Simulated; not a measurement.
# C₅H₁₁Cl₃Si: one molecule under many settings, part 2 of 2

Gaussian basis; the settings change from run to run. The steps go on from the part before.

## (7) revPBE/6-31++G**

This run has atoms shaken by 0.03 Å, D3(BJ) dispersion.

The input, in.yaml:

```yaml
crystal:
  periodic: [false, false, false]
  atoms:
    - {symbol: C, position_ang: [-0.701204, -1.492257, -0.142648]}
    - {symbol: C, position_ang: [0.032803, -0.293039, 0.505025]}
    - {symbol: C, position_ang: [-1.085919, 0.507905, 1.211129]}
    - {symbol: C, position_ang: [0.946826, -0.822774, 1.538972]}
    - {symbol: C, position_ang: [0.836720, 0.498689, -0.560198]}
    - {symbol: Si, position_ang: [0.112599, 1.373211, -1.943125]}
    - {symbol: Cl, position_ang: [-1.238602, 2.766192, -1.569536]}
    - {symbol: Cl, position_ang: [-0.785196, 0.102666, -3.363177]}
    - {symbol: Cl, position_ang: [1.654088, 2.215086, -3.027792]}
    - {symbol: H, position_ang: [-1.177289, -2.097286, 0.575759]}
    - {symbol: H, position_ang: [-1.433896, -1.194045, -0.959467]}
    - {symbol: H, position_ang: [0.054567, -2.126361, -0.684454]}
    - {symbol: H, position_ang: [-1.525386, 0.036084, 1.983060]}
    - {symbol: H, position_ang: [-0.579237, 1.450308, 1.590921]}
    - {symbol: H, position_ang: [-1.841628, 0.839866, 0.477715]}
    - {symbol: H, position_ang: [1.804689, -1.513465, 1.038146]}
    - {symbol: H, position_ang: [0.438120, -1.499800, 2.299549]}
    - {symbol: H, position_ang: [1.451737, -0.020853, 2.045086]}
    - {symbol: H, position_ang: [1.606346, -0.145028, -0.964428]}
    - {symbol: H, position_ang: [1.332799, 1.340875, -0.001523]}
basis:
  gaussian: {orbitals: "6-31++G**"}
hamiltonian: {xc: {name: revPBE}, dispersion: d3bj}
```

Started as:

```console
$ dft run in.yaml --threads 4 --pin off --events-out ev --progress --plain --max-ram 66560MiB --backend cpu
```

Log:

```text
Functional definition: revPBE
  name "revPBE"
  cite "Zhang & Yang, Phys. Rev. Lett. 80, 890 (1998) doi:10.1103/PhysRevLett.80.890"
  cite "Perdew, Burke & Ernzerhof, Phys. Rev. Lett. 77, 3865 (1996) doi:10.1103/PhysRevLett.77.3865"
  parameter kappa = 1.245
  parameter beta = 0.06672455060314922
  exchange = pbe_x(kappa = kappa, mu = beta*pi^2/3)
  correlation = pbe_c(beta = beta)
2607 factors; their error is unknown
mean field evaluation 1: about -50775.6227 eV, gradient 1.0e2 eV
mean field evaluation 2: about -50544.2062 eV, gradient 2.8e2 eV
mean field evaluation 4: about -50801.3238 eV, gradient 2.2e1 eV
mean field evaluation 8: about -50802.4553 eV, gradient 4.3e-1 eV
mean field evaluation 16: about -50802.3242 eV, gradient 6.2e-4 eV
mean field -50802.32424071 eV, -1866.9509807940 hartree, gradient 6.6e-5 eV, S^2 0.000000; 0 other end points of the search recorded, 0 dependent functions left out
reference -50802.32438060 eV, -1866.9509859349 hartree; 53, 53 occupied and 200, 200 virtual orbitals, 2607 factors
Total energy: -50804.03368177 eV, -1867.0138015943 hartree
```

Run time: 5.5 s. Hardware: 4 threads of AMD EPYC 7R13, shared host; peak memory 0.56 GiB.

## (8) revPBE0/ANO-RCC-VTZP

The input, in.yaml:

```yaml
crystal:
  periodic: [false, false, false]
  atoms:
    - {symbol: C, position_ang: [-0.676120, -1.507630, -0.192460]}
    - {symbol: C, position_ang: [-0.000219, -0.318502, 0.483194]}
    - {symbol: C, position_ang: [-1.053397, 0.544794, 1.170856]}
    - {symbol: C, position_ang: [0.976535, -0.839564, 1.537797]}
    - {symbol: C, position_ang: [0.822157, 0.502947, -0.526200]}
    - {symbol: Si, position_ang: [0.102780, 1.359044, -2.006822]}
    - {symbol: Cl, position_ang: [-1.257871, 2.809808, -1.546017]}
    - {symbol: Cl, position_ang: [-0.772205, 0.096713, -3.351933]}
    - {symbol: Cl, position_ang: [1.659447, 2.275953, -2.965532]}
    - {symbol: H, position_ang: [-1.161155, -2.138086, 0.557306]}
    - {symbol: H, position_ang: [-1.439989, -1.190832, -0.904505]}
    - {symbol: H, position_ang: [0.048585, -2.124500, -0.730863]}
    - {symbol: H, position_ang: [-1.548715, -0.026765, 1.960069]}
    - {symbol: H, position_ang: [-0.605017, 1.430365, 1.629448]}
    - {symbol: H, position_ang: [-1.821646, 0.882287, 0.473131]}
    - {symbol: H, position_ang: [1.745577, -1.471804, 1.085493]}
    - {symbol: H, position_ang: [0.449624, -1.435196, 2.287993]}
    - {symbol: H, position_ang: [1.477484, -0.015578, 2.053386]}
    - {symbol: H, position_ang: [1.611702, -0.130486, -0.952612]}
    - {symbol: H, position_ang: [1.350842, 1.306434, 0.004270]}
basis:
  gaussian: {orbitals: ANO-RCC-VTZP}
hamiltonian: {xc: {name: revPBE0}}
output: {forces: true}
```

Started as:

```console
$ dft run in.yaml --threads 4 --pin off --events-out ev --progress --plain --max-ram 66560MiB --backend cuda --devices 0, --max-vram 37GiB
```

Log:

```text
Functional definition: revPBE0
  name "revPBE0"
  cite "Zhang & Yang, Phys. Rev. Lett. 80, 890 (1998) doi:10.1103/PhysRevLett.80.890"
  cite "Adamo & Barone, J. Chem. Phys. 110, 6158 (1999) doi:10.1063/1.478522"
  cite "Perdew, Burke & Ernzerhof, Phys. Rev. Lett. 77, 3865 (1996) doi:10.1103/PhysRevLett.77.3865"
  parameter a = 0.25
  parameter kappa = 1.245
  parameter beta = 0.06672455060314922
  exchange = (1 - a)*pbe_x(kappa = kappa, mu = beta*pi^2/3) + a*exact_x
  correlation = pbe_c(beta = beta)
3217 factors; their error is unknown
mean field evaluation 1: about -50930.6331 eV, gradient 7.6e1 eV
mean field evaluation 2: about -50920.2229 eV, gradient 9.6e1 eV
mean field evaluation 4: about -50944.3293 eV, gradient 4.8e0 eV
mean field evaluation 8: about -50944.3840 eV, gradient 1.1e-1 eV
mean field evaluation 16: about -50944.5588 eV, gradient 5.3e-4 eV
mean field -50944.55881782 eV, -1872.1780050927 hartree, gradient 3.4e-5 eV, S^2 0.000000; 0 other end points of the search recorded, 0 dependent functions left out
the calculation of the forces begins
reference -50944.55889215 eV, -1872.1780078244 hartree; 53, 53 occupied and 387, 387 virtual orbitals, 3217 factors
Total energy: -50944.55889215 eV, -1872.1780078244 hartree
Relativity: scalar
Atom 0 at    -0.676120    -1.507630    -0.192460 Å, force    -0.091636    -0.165922    -0.067080 eV/Å
Atom 1 at    -0.000219    -0.318502     0.483194 Å, force    -0.003677    -0.002817     0.003279 eV/Å
Atom 2 at    -1.053397     0.544794     1.170856 Å, force    -0.139860     0.096526     0.107362 eV/Å
Atom 3 at     0.976535    -0.839564     1.537797 Å, force     0.125679    -0.067586     0.136326 eV/Å
Atom 4 at     0.822157     0.502947    -0.526200 Å, force     0.188404     0.019800     0.021623 eV/Å
Atom 5 at     0.102780     1.359044    -2.006822 Å, force     0.014521    -0.006297     0.013414 eV/Å
Atom 6 at    -1.257871     2.809808    -1.546017 Å, force    -0.153808     0.198974     0.012134 eV/Å
Atom 7 at    -0.772205     0.096713    -3.351933 Å, force    -0.097023    -0.119005    -0.199358 eV/Å
Atom 8 at     1.659447     2.275953    -2.965532 Å, force     0.181073     0.111785    -0.119409 eV/Å
Atom 9 at    -1.161155    -2.138086     0.557306 Å, force     0.000330    -0.004193    -0.021221 eV/Å
Atom 10 at    -1.439989    -1.190832    -0.904505 Å, force     0.011905    -0.033654     0.029668 eV/Å
Atom 11 at     0.048585    -2.124500    -0.730863 Å, force    -0.022000    -0.007844     0.010855 eV/Å
Atom 12 at    -1.548715    -0.026765     1.960069 Å, force    -0.004310     0.020629    -0.004686 eV/Å
Atom 13 at    -0.605017     1.430365     1.629448 Å, force    -0.021152    -0.012687     0.007870 eV/Å
Atom 14 at    -1.821646     0.882287     0.473131 Å, force     0.007786    -0.011793     0.044046 eV/Å
Atom 15 at     1.745577    -1.471804     1.085493 Å, force    -0.002012     0.002999     0.024551 eV/Å
Atom 16 at     0.449624    -1.435196     2.287993 Å, force     0.022886     0.004995    -0.001184 eV/Å
Atom 17 at     1.477484    -0.015578     2.053386 Å, force     0.002820    -0.023636     0.006765 eV/Å
Atom 18 at     1.611702    -0.130486    -0.952612 Å, force    -0.013979     0.022149     0.012433 eV/Å
Atom 19 at     1.350842     1.306434     0.004270 Å, force    -0.005946    -0.022422    -0.017386 eV/Å
Dipole moment:     0.100161    -0.264616     0.424415 e Å
```

Wall time 13 s (1 × H100 (card shared with other runs) with 4 threads of AMD EPYC 7R13, shared host); peak host memory 1.8 GiB.

Largest force 0.252 eV/Å, dipole 2.45 D.

## (9) wB97M-V/def2-SVPD

Set apart from the defaults: a grid of angular degree 47, relativity set to none.

Edit in.yaml of step 8 so:

```diff
@@ -24,4 +24,3 @@
 basis:
-  gaussian: {orbitals: ANO-RCC-VTZP}
-hamiltonian: {xc: {name: revPBE0}}
-output: {forces: true}
+  gaussian: {orbitals: def2-SVPD, final_grid: {core_spheres: 20, valence_spheres: 16, degree: 47}}
+hamiltonian: {xc: {name: wB97M-V}, pseudopotentials: {relativity: none}}
```

Same command.

Log:

```text
Functional definition: wB97M-V
  name "wB97M-V"
  cite "Mardirossian & Head-Gordon, J. Chem. Phys. 144, 214110 (2016) doi:10.1063/1.4952647"
  cite "Becke, J. Chem. Phys. 107, 8554 (1997) doi:10.1063/1.475007"
  cite "Vydrov & Van Voorhis, J. Chem. Phys. 133, 244103 (2010) doi:10.1063/1.3521275"
  # Of w^i u^j: cxij and so on, Table III.
  parameter omega = 0.3/bohr
  parameter cx = 0.15
  parameter cx01 = 1.007
  parameter cx10 = 0.259
  parameter css00 = 0.443
  parameter css04 = -1.437
  parameter css10 = -4.535
  parameter css20 = -3.390
  parameter css43 = 4.278
  parameter cos00 = 1.000
  parameter cos10 = 1.358
  parameter cos20 = 2.924
  parameter cos21 = -8.812
  parameter cos60 = -1.390
  parameter cos61 = 9.142
  parameter b = 6.0
  parameter c = 0.01
  gx(w, u) = 1 - cx + cx01*u + cx10*w
  gss(w, u) = css00 + css04*u^4 + css10*w + css20*w^2 + css43*w^4*u^3
  gos(w, u) = cos00 + cos10*w + (cos20 + cos21*u)*w^2 + (cos60 + cos61*u)*w^6
  exchange = spin_sum(e_x_unif_sr(omega)*gx(b97_w, b97_u_x)) + cx*exact_x_sr(omega) + exact_x_lr(omega)
  correlation = spin_sum(e_c_pw_mod_same_spin*gss(b97_w, b97_u_same))
      + integral(e_c_pw_mod_opposite_spin*gos(b97_w_opposite, b97_u_opposite)) + vv10(b, c)
2614 factors; their error is unknown
978 factors; integrals over basis functions are off by at most 1.6e-5 eV
mean field evaluation 1: about -50786.3612 eV, gradient 5.1e1 eV
mean field evaluation 2: about -50789.1788 eV, gradient 3.9e1 eV
mean field evaluation 4: about -50792.8638 eV, gradient 1.7e0 eV
mean field evaluation 8: about -50792.8882 eV, gradient 6.7e-2 eV
mean field evaluation 16: about -50792.9959 eV, gradient 6.7e-5 eV
mean field -50792.99585549 eV, -1866.6081689601 hartree, gradient 1.9e-5 eV, S^2 0.000000; 0 other end points of the search recorded, 0 dependent functions left out
reference -50792.99593295 eV, -1866.6081718066 hartree; 53, 53 occupied and 240, 240 virtual orbitals, 2614 factors
Total energy: -50792.99593295 eV, -1866.6081718066 hartree
```

Wall time 12 s (1 × H100 (card shared with other runs) with 4 threads of AMD EPYC 7R13, shared host); peak host memory 0.97 GiB.

## (10) wB97M-V/aug-cc-pVDZ

Options: coordinates scaled by 0.96.

The input, in.yaml:

```yaml
crystal:
  periodic: [false, false, false]
  atoms:
    - {symbol: C, position_ang: [-0.649075, -1.447325, -0.184762]}
    - {symbol: C, position_ang: [-0.000211, -0.305762, 0.463866]}
    - {symbol: C, position_ang: [-1.011261, 0.523002, 1.124022]}
    - {symbol: C, position_ang: [0.937474, -0.805982, 1.476285]}
    - {symbol: C, position_ang: [0.789271, 0.482829, -0.505152]}
    - {symbol: Si, position_ang: [0.098668, 1.304682, -1.926550]}
    - {symbol: Cl, position_ang: [-1.207556, 2.697416, -1.484176]}
    - {symbol: Cl, position_ang: [-0.741317, 0.092845, -3.217856]}
    - {symbol: Cl, position_ang: [1.593069, 2.184915, -2.846910]}
    - {symbol: H, position_ang: [-1.114709, -2.052563, 0.535014]}
    - {symbol: H, position_ang: [-1.382389, -1.143199, -0.868325]}
    - {symbol: H, position_ang: [0.046642, -2.039520, -0.701628]}
    - {symbol: H, position_ang: [-1.486766, -0.025695, 1.881667]}
    - {symbol: H, position_ang: [-0.580817, 1.373150, 1.564271]}
    - {symbol: H, position_ang: [-1.748780, 0.846996, 0.454205]}
    - {symbol: H, position_ang: [1.675754, -1.412932, 1.042073]}
    - {symbol: H, position_ang: [0.431639, -1.377788, 2.196473]}
    - {symbol: H, position_ang: [1.418384, -0.014955, 1.971251]}
    - {symbol: H, position_ang: [1.547234, -0.125266, -0.914507]}
    - {symbol: H, position_ang: [1.296808, 1.254176, 0.004099]}
basis:
  gaussian: {orbitals: aug-cc-pVDZ}
hamiltonian: {xc: {name: wB97M-V}}
output: {forces: true}
```

The command is unchanged.

Log:

```text
Functional definition: wB97M-V
  name "wB97M-V"
  cite "Mardirossian & Head-Gordon, J. Chem. Phys. 144, 214110 (2016) doi:10.1063/1.4952647"
  cite "Becke, J. Chem. Phys. 107, 8554 (1997) doi:10.1063/1.475007"
  cite "Vydrov & Van Voorhis, J. Chem. Phys. 133, 244103 (2010) doi:10.1063/1.3521275"
  # Of w^i u^j: cxij and so on, Table III.
  parameter omega = 0.3/bohr
  parameter cx = 0.15
  parameter cx01 = 1.007
  parameter cx10 = 0.259
  parameter css00 = 0.443
  parameter css04 = -1.437
  parameter css10 = -4.535
  parameter css20 = -3.390
  parameter css43 = 4.278
  parameter cos00 = 1.000
  parameter cos10 = 1.358
  parameter cos20 = 2.924
  parameter cos21 = -8.812
  parameter cos60 = -1.390
  parameter cos61 = 9.142
  parameter b = 6.0
  parameter c = 0.01
  gx(w, u) = 1 - cx + cx01*u + cx10*w
  gss(w, u) = css00 + css04*u^4 + css10*w + css20*w^2 + css43*w^4*u^3
  gos(w, u) = cos00 + cos10*w + (cos20 + cos21*u)*w^2 + (cos60 + cos61*u)*w^6
  exchange = spin_sum(e_x_unif_sr(omega)*gx(b97_w, b97_u_x)) + cx*exact_x_sr(omega) + exact_x_lr(omega)
  correlation = spin_sum(e_c_pw_mod_same_spin*gss(b97_w, b97_u_same))
      + integral(e_c_pw_mod_opposite_spin*gos(b97_w_opposite, b97_u_opposite)) + vv10(b, c)
3191 factors; integrals over basis functions are off by at most 3.8e-4 eV
1213 factors; integrals over basis functions are off by at most 8.9e-6 eV
mean field evaluation 1: about -50796.9960 eV, gradient 7.3e1 eV
mean field evaluation 2: about -50800.8806 eV, gradient 6.1e1 eV
mean field evaluation 4: about -50809.6573 eV, gradient 2.4e0 eV
mean field evaluation 8: about -50809.7157 eV, gradient 1.1e-1 eV
mean field evaluation 16: about -50809.7158 eV, gradient 5.6e-5 eV
mean field -50809.71577389 eV, -1867.2226146282 hartree, gradient 5.6e-5 eV, S^2 0.000000; 0 other end points of the search recorded, 0 dependent functions left out
the calculation of the forces begins
reference -50809.71593243 eV, -1867.2226204545 hartree; 53, 53 occupied and 269, 269 virtual orbitals, 3191 factors
Total energy: -50809.71593243 eV, -1867.2226204545 hartree
Atom 0 at    -0.649075    -1.447325    -0.184762 Å, force    -0.173277    -0.256556    -0.185100 eV/Å
Atom 1 at    -0.000211    -0.305762     0.463866 Å, force     0.115418     0.071887    -0.076338 eV/Å
Atom 2 at    -1.011261     0.523002     1.124022 Å, force    -0.259435     0.214592     0.127839 eV/Å
Atom 3 at     0.937474    -0.805982     1.476285 Å, force     0.200623    -0.157697     0.293019 eV/Å
Atom 4 at     0.789271     0.482829    -0.505152 Å, force    -0.310379     0.057084    -0.171677 eV/Å
Atom 5 at     0.098668     1.304682    -1.926550 Å, force     0.196207    -0.483706     0.778450 eV/Å
Atom 6 at    -1.207556     2.697416    -1.484176 Å, force    -1.918324     2.077812     0.653554 eV/Å
Atom 7 at    -0.741317     0.092845    -3.217856 Å, force    -1.225326    -1.794313    -1.923779 eV/Å
Atom 8 at     1.593069     2.184915    -2.846910 Å, force     2.207552     1.289423    -1.343370 eV/Å
Atom 9 at    -1.114709    -2.052563     0.535014 Å, force    -0.872294    -1.138787     1.258433 eV/Å
Atom 10 at    -1.382389    -1.143199    -0.868325 Å, force    -1.360150     0.474631    -1.227491 eV/Å
Atom 11 at     0.046642    -2.039520    -0.701628 Å, force     1.231899    -1.120719    -0.955746 eV/Å
Atom 12 at    -1.486766    -0.025695     1.881667 Å, force    -0.907057    -0.945154     1.387578 eV/Å
Atom 13 at    -0.580817     1.373150     1.564271 Å, force     0.737592     1.567632     0.828350 eV/Å
Atom 14 at    -1.748780     0.846996     0.454205 Å, force    -1.383640     0.596522    -1.146179 eV/Å
Atom 15 at     1.675754    -1.412932     1.042073 Å, force     1.365223    -1.112230    -0.743506 eV/Å
Atom 16 at     0.431639    -1.377788     2.196473 Å, force    -0.858313    -1.055894     1.350862 eV/Å
Atom 17 at     1.418384    -0.014955     1.971251 Å, force     0.901463     1.405666     0.929941 eV/Å
Atom 18 at     1.547234    -0.125266    -0.914507 Å, force     1.373865    -1.044089    -0.715569 eV/Å
Atom 19 at     1.296808     1.254176     0.004099 Å, force     0.938354     1.353895     0.880731 eV/Å
Dipole moment:     0.084341    -0.235136     0.375827 e Å
```

It took 9 s on 1 × H100 (card shared with other runs) with 4 threads of AMD EPYC 7R13, shared host; peak host memory 1.1 GiB.

Largest force 2.902 eV/Å, dipole 2.17 D.

## (11) The runs in one table

```
               level  charge  multiplicity  geometry  functions  energy (eV)     time
          RPA/6-31G*       0             1    scaled        173   -50745.330    4.9 s
      RPA/def2-mTZVP       1             2   relaxed        216   -50732.954  1.7 min
 PBE0-DH/aug-cc-pVDZ       0             1   relaxed        322   -50909.901     15 s
         wB97/6-31G*       0             1    shaken        173   -50800.155    3.4 s
       B3LYP/cc-pVTZ       0             1    shaken        440   -50761.755    4.8 s
    revPBE/6-31++G**       0             1    shaken        253   -50804.034    5.5 s
revPBE0/ANO-RCC-VTZP       0             1   relaxed        440   -50944.559     13 s
   wB97M-V/def2-SVPD       0             1   relaxed        293   -50792.996     12 s
 wB97M-V/aug-cc-pVDZ       0             1    scaled        322   -50809.716      9 s
```

## (12) Outcome

The summary covers parts 1 to 2.

```
                                         quantity                    value
                                             runs                        9
                                         quickest       wB97/6-31G*, 3.4 s
                                          slowest  RPA/def2-mTZVP, 1.7 min
spread of total energies, same state and geometry                 151.6 eV
                  dipole, same state and geometry           2.45 to 2.55 D
```

What this shows: RPA/def2-mTZVP took 30 times as long as wB97/6-31G*. The jobs differ in tasks and options as well as level. Total energies at one charge and spin differ by 152 eV between levels, so only differences within one level mean anything. Some of these runs are scalar-relativistic and others not, which shifts the totals of all-electron atoms past neon by several eV an atom and more; core potentials, where a basis has them, take the core out of the total altogether. At the PBE0-D4/def2-TZVP geometry and in the same state, the sound runs without point charges leave forces up to 0.43 eV/Å (PBE0-DH/aug-cc-pVDZ), against 32.4 eV/Å where the atoms were moved.
